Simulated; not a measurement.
**C2H7FSn: trial inputs and their diagnosis**

Aim: try 3 inputs for C2H7FSn as typed, read how each ends, and find what has to change.

Program: an electronic-structure code, Gaussian basis. Level of theory: the settings change from run to run. These are calculated values, not measurements.

## (1) The molecule

The geometry comes from an earlier relaxation with PBE0-D4 in a triple-zeta def2 set; it is a stationary point, not always the lowest conformer. Sn takes a core potential in def2 sets; no spin-orbit term is included.

SMILES `C[CH2][SnH2][F]`, 11 atoms, charge 0, spin multiplicity 1.

Atoms are counted from 1 here; the program's logs count them from 0.

Bond lengths: C1–C2 1.522 Å, C1–H5 1.093 Å, C1–H6 1.094 Å, C1–H7 1.092 Å, C2–Sn3 2.136 Å, C2–H8 1.093 Å, C2–H9 1.093 Å, Sn3–F4 1.935 Å, Sn3–H10 1.708 Å, Sn3–H11 1.707 Å. Angles: C2–C1–H5 111.8°, C2–C1–H6 111.0°, C2–C1–H7 111.4°, H5–C1–H6 107.3°, H5–C1–H7 107.5°, H6–C1–H7 107.6°, C1–C2–Sn3 112.3°, C1–C2–H8 111.6°, C1–C2–H9 111.3°, Sn3–C2–H8 107.9°, Sn3–C2–H9 106.5°, H8–C2–H9 106.9°, C2–Sn3–F4 103.2°, C2–Sn3–H10 114.5°, C2–Sn3–H11 116.1°, F4–Sn3–H10 103.9°, F4–Sn3–H11 104.4°, H10–Sn3–H11 112.8°.

## (2) Input 1

in.yaml

```yaml
crystal:
  periodic: [false, false, false]
  atoms:
    - {symbol: C, position_ang: [-0.621317, 1.272969, 0.221190]}
    - {symbol: C, position_ang: [-0.318513, 0.101620, 0.829380]}
    - {symbol: Sn, position_ang: [0.813460, -1.147849, -0.603788]}
    - {symbol: F, position_ang: [-0.134455, -1.198350, -2.098046]}
    - {symbol: H, position_ang: [0.238935, 1.953608, -0.026894]}
    - {symbol: H, position_ang: [-1.193278, 1.968925, 0.905342]}
    - {symbol: H, position_ang: [-1.041084, 1.283733, -0.846042]}
    - {symbol: H, position_ang: [0.311972, -0.026185, 1.729374]}
    - {symbol: H, position_ang: [-1.143358, -0.561590, 0.895016]}
    - {symbol: H, position_ang: [2.285254, -0.528318, -1.158724]}
    - {symbol: H, position_ang: [1.004182, -2.777429, -0.222417]}
basis:
  gaussian: {orbitals: def2-TZVPD}
hamiltonian: {xc: {name: wB97M-V}, dispersion: d4}
```

Command:

```
$ dft run in.yaml --threads 4 --pin off --events-out ev --progress --plain --max-ram 10444MiB
```

The log of the run:

```text
Error: invalid value for `hamiltonian.dispersion`: no damping is tabulated for this functional; type it, or the functional that lends it
```

It took 0.05 s on 4 threads of Arm Neoverse V1, shared host.

**Diagnosis.** The program refused the input. The dispersion term doesn't go with the functional. Its coordinates are also moved off the relaxed structure. Cure: leave the dispersion key out, since this functional holds its own nonlocal correlation.

## (3) Input 2

in.yaml

```yaml
crystal:
  periodic: [false, false, false]
  atoms:
    - {symbol: C, position_ang: [-0.412203, 0.823980, 0.180410]}
    - {symbol: C, position_ang: [-0.225517, -0.078430, 0.597862]}
    - {symbol: Sn, position_ang: [0.552185, -0.785024, -0.295688]}
    - {symbol: F, position_ang: [-0.154834, -0.766397, -1.264194]}
    - {symbol: H, position_ang: [0.151846, 1.204416, -0.003749]}
    - {symbol: H, position_ang: [-0.870904, 1.300350, 0.717993]}
    - {symbol: H, position_ang: [-0.830553, 0.719941, -0.365068]}
    - {symbol: H, position_ang: [0.170022, -0.009393, 1.049612]}
    - {symbol: H, position_ang: [-0.776374, -0.430093, 0.612627]}
    - {symbol: H, position_ang: [1.678658, -0.440859, -0.703629]}
    - {symbol: H, position_ang: [0.658835, -1.974753, -0.140479]}
basis:
  gaussian: {orbitals: def2-TZVPP}
total_charge: 1
magnetization: {spin_polarized: true, initial_magnetization: 1}
hamiltonian: {xc: {name: r2SCAN0}}
scf: {lower_state_search: full}
output: {forces: true}
```

Launched as before.

The log of the run, cut to the lines that bear on the results:

```text
Functional definition: r2SCAN0
  name "r2SCAN0"
  cite "Bursch, Neugebauer, Ehlert & Grimme, J. Chem. Phys. 156, 134105 (2022) doi:10.1063/5.0086040"
  cite "Furness, Kaplan, Ning, Perdew & Sun, J. Phys. Chem. Lett. 11, 8208 (2020) doi:10.1021/acs.jpclett.0c02405"
  cite "Furness, Kaplan, Ning, Perdew & Sun, J. Phys. Chem. Lett. 11, 9248 (2020) doi:10.1021/acs.jpclett.0c03077"
  parent r2scan
[...]
1390 factors; their error is unknown
[...]
mean field -10630.83543231 eV, -390.6759962983 hartree, gradient 4.8e-5 eV, S^2 0.754311; 5 other end points of the search recorded, 0 dependent functions left out
[...]
reference -10630.83544253 eV, -390.6759966739 hartree; 25, 24 occupied and 216, 217 virtual orbitals, 1390 factors
Total energy: -10630.83544253 eV, -390.6759966739 hartree
Atom 0 at    -0.412203     0.823980     0.180410 Å, force   -11.806944    27.537633    12.834138 eV/Å
Atom 1 at    -0.225517    -0.078430     0.597862 Å, force   -25.296831     3.737449    -0.423252 eV/Å
Atom 2 at     0.552185    -0.785024    -0.295688 Å, force   113.241300   -23.586653    85.194842 eV/Å
Atom 3 at    -0.154834    -0.766397    -1.264194 Å, force   -93.672680     2.645764  -128.041837 eV/Å
Atom 4 at     0.151846     1.204416    -0.003749 Å, force    34.415034    25.736916   -11.124963 eV/Å
Atom 5 at    -0.870904     1.300350     0.717993 Å, force    -8.932795    10.500168    10.002294 eV/Å
Atom 6 at    -0.830553     0.719941    -0.365068 Å, force   -28.685876    -3.325907   -36.752993 eV/Å
Atom 7 at     0.170022    -0.009393     1.049612 Å, force    51.361769     6.970294    64.182241 eV/Å
Atom 8 at    -0.776374    -0.430093     0.612627 Å, force   -50.248087   -33.027414     5.226308 eV/Å
Atom 9 at     1.678658    -0.440859    -0.703629 Å, force    17.725562     6.367414    -5.816279 eV/Å
Atom 10 at     0.658835    -1.974753    -0.140479 Å, force     1.899547   -23.555664     4.719501 eV/Å
Dipole moment:    -0.451790     0.545772     0.459097 e Å
```

Wall time 44 s (4 threads of Arm Neoverse V1, shared host); peak memory 1.3 GiB.

What is wrong: It ended without an error, which proves nothing about the input. The geometry is squeezed well below its size. The shortest distance is 0.60 Å (C2–H8), against 1.09 Å in the relaxed molecule. It also asks for charge 1 and multiplicity 2, another species or state than the molecule above. Its coordinates are also moved off the relaxed structure. Its energy is no property of the relaxed molecule. To mend it, use the relaxed coordinates, and set charge and spin to those of the species named.

## (4) Input 3

in.yaml

```yaml
crystal:
  periodic: [false, false, false]
  atoms:
    - {symbol: C, position_ang: [-0.629062, 1.346440, 0.217631]}
    - {symbol: C, position_ang: [-0.324269, -0.013335, 0.809447]}
    - {symbol: Sn, position_ang: [0.838347, -1.270200, -0.572406]}
    - {symbol: F, position_ang: [-0.199265, -1.233278, -2.192747]}
    - {symbol: H, position_ang: [0.215857, 1.921848, 0.029216]}
    - {symbol: H, position_ang: [-1.268779, 1.932521, 0.904700]}
    - {symbol: H, position_ang: [-1.129535, 1.243894, -0.703621]}
    - {symbol: H, position_ang: [0.245766, -0.002717, 1.727947]}
    - {symbol: H, position_ang: [-1.165014, -0.649987, 0.993184]}
    - {symbol: H, position_ang: [2.347954, -0.496744, -1.093438]}
    - {symbol: H, position_ang: [1.050376, -2.881542, -0.243005]}
basis:
  gaussian: {orbitals: def2-mTZVP, final_grid: {core_spheres: 5, valence_spheres: 4, degree: 11}}
hamiltonian: {xc: {name: HF}}
correlation: {method: mp2, frozen_orbitals: {C: 0}}
scf: {lower_state_search: full}
```

The command is unchanged.

The log of the run:

```text
Functional definition: HF
  name "HF"
  cite "Fock, Z. Phys. 61, 126 (1930) doi:10.1007/BF01340294"
  parent pbe
  exchange = exact_x
  correlation = 0
Error: "frozen_orbitals" has no count for Sn
```

It took 0.05 s on 4 threads of Arm Neoverse V1, shared host.

**Diagnosis.** Refused before any calculation. Frozen orbitals are typed for one element alone, and the program wants a count for each. Its coordinates are also moved off the relaxed structure. Fix: leave frozen_orbitals out, or give every element a count that its core really has.

## (5) How the tries ended

```
input               level      ended                                                                                    cause    time
    1  wB97M-V/def2-TZVPD    refused                                       the dispersion term doesn't go with the functional  0.05 s
    2  r2SCAN0/def2-TZVPP  converged                                             the geometry is squeezed well below its size    44 s
    3      MP2/def2-mTZVP    refused  frozen orbitals are typed for one element alone, and the program wants a count for each  0.05 s
```

**Reading.** 2 refused, 1 converged. A refusal costs next to no computing time. The dangerous case is the input that converges on a wrong geometry, charge, spin, basis or grid: often only a look at the input shows it.
